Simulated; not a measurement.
Ge2W under changes of volume

One of the cells (15.049 Å³/atom); the others are scaled copies at fixed shape and fractional positions:

```
W Ge
1.0
    -1.66000    1.66000    4.09600
     1.66000   -1.66000    4.09600
     1.66000    1.66000   -4.09600
W Ge
1 2
Direct
  0.00000 0.00000 0.00000
  0.66670 0.66670 0.00000
  0.33330 0.33330 0.00000
```

| Quantity | Value |
| --- | --- |
| Program | unnamed code |
| Functional | r2SCAN |
| Potentials or basis | built-in PAW |
| Cutoff | 500 eV (not typed: the program's choice for these potentials) |
| k mesh | 11 × 11 × 11 |
| Occupations | fermi-dirac, width 0.05 eV |
| Spin | no spin polarisation |

| volume (Å³/atom) | energy over the lowest point (meV/atom) | pressure (GPa) | largest force (eV/Å) |
| --- | --- | --- | --- |
| 14.146 | 33.05 | 13.2 | 0.587 |
| 14.447 | 13.30 | 8.1 | 0.623 |
| 14.748 | 2.60 | 3.5 | 0.656 |
| 15.049 | 0.00 | -0.6 | 0.685 |
| 15.350 | 4.62 | -4.2 | 0.712 |
| 15.651 | 15.67 | -7.4 | 0.736 |
| 15.952 | ? | ? | ? |

Question: What does the run at 15.952 Å³/atom give?

Answer: Energy over the lowest point 32.46 meV/atom; pressure -10.3 GPa; largest force 0.759 eV/Å.

Worked out: A Birch-Murnaghan fit of order 3 (a polynomial in V^(-2/3)) to the other rows has its minimum at 15.00 Å³/atom with B0 = V·E''(V) = 195 GPa and B' = 4.7 at fixed shape and positions, which overstates the stiffness. It gives 32.48 meV/atom at 15.952 Å³/atom, against the run's 32.46, and -dE/dV = -10.4 GPa, against -10.3.

Energies are extrapolated to zero smearing.

Caveats: the cell's inner coordinates are idealised or old, which leaves forces on the atoms; the PAW data sets come from PBE, with cores solved anew for the run's functional, which leaves a small shift of forces and pressure.

Timing: 7 timed runs behind this (r2SCAN single point; inputs of 3 atoms) took 12 to 22 s of wall time each (median 16 s), on one thread of Intel Xeon at 2.3 GHz. Launch command: `dft run input.yaml --threads 1 --pin off --max-ram 3584MiB --backend cpu --events-out ev --progress --plain --runs-dir out`. The hosts were shared, and the program was a development build.
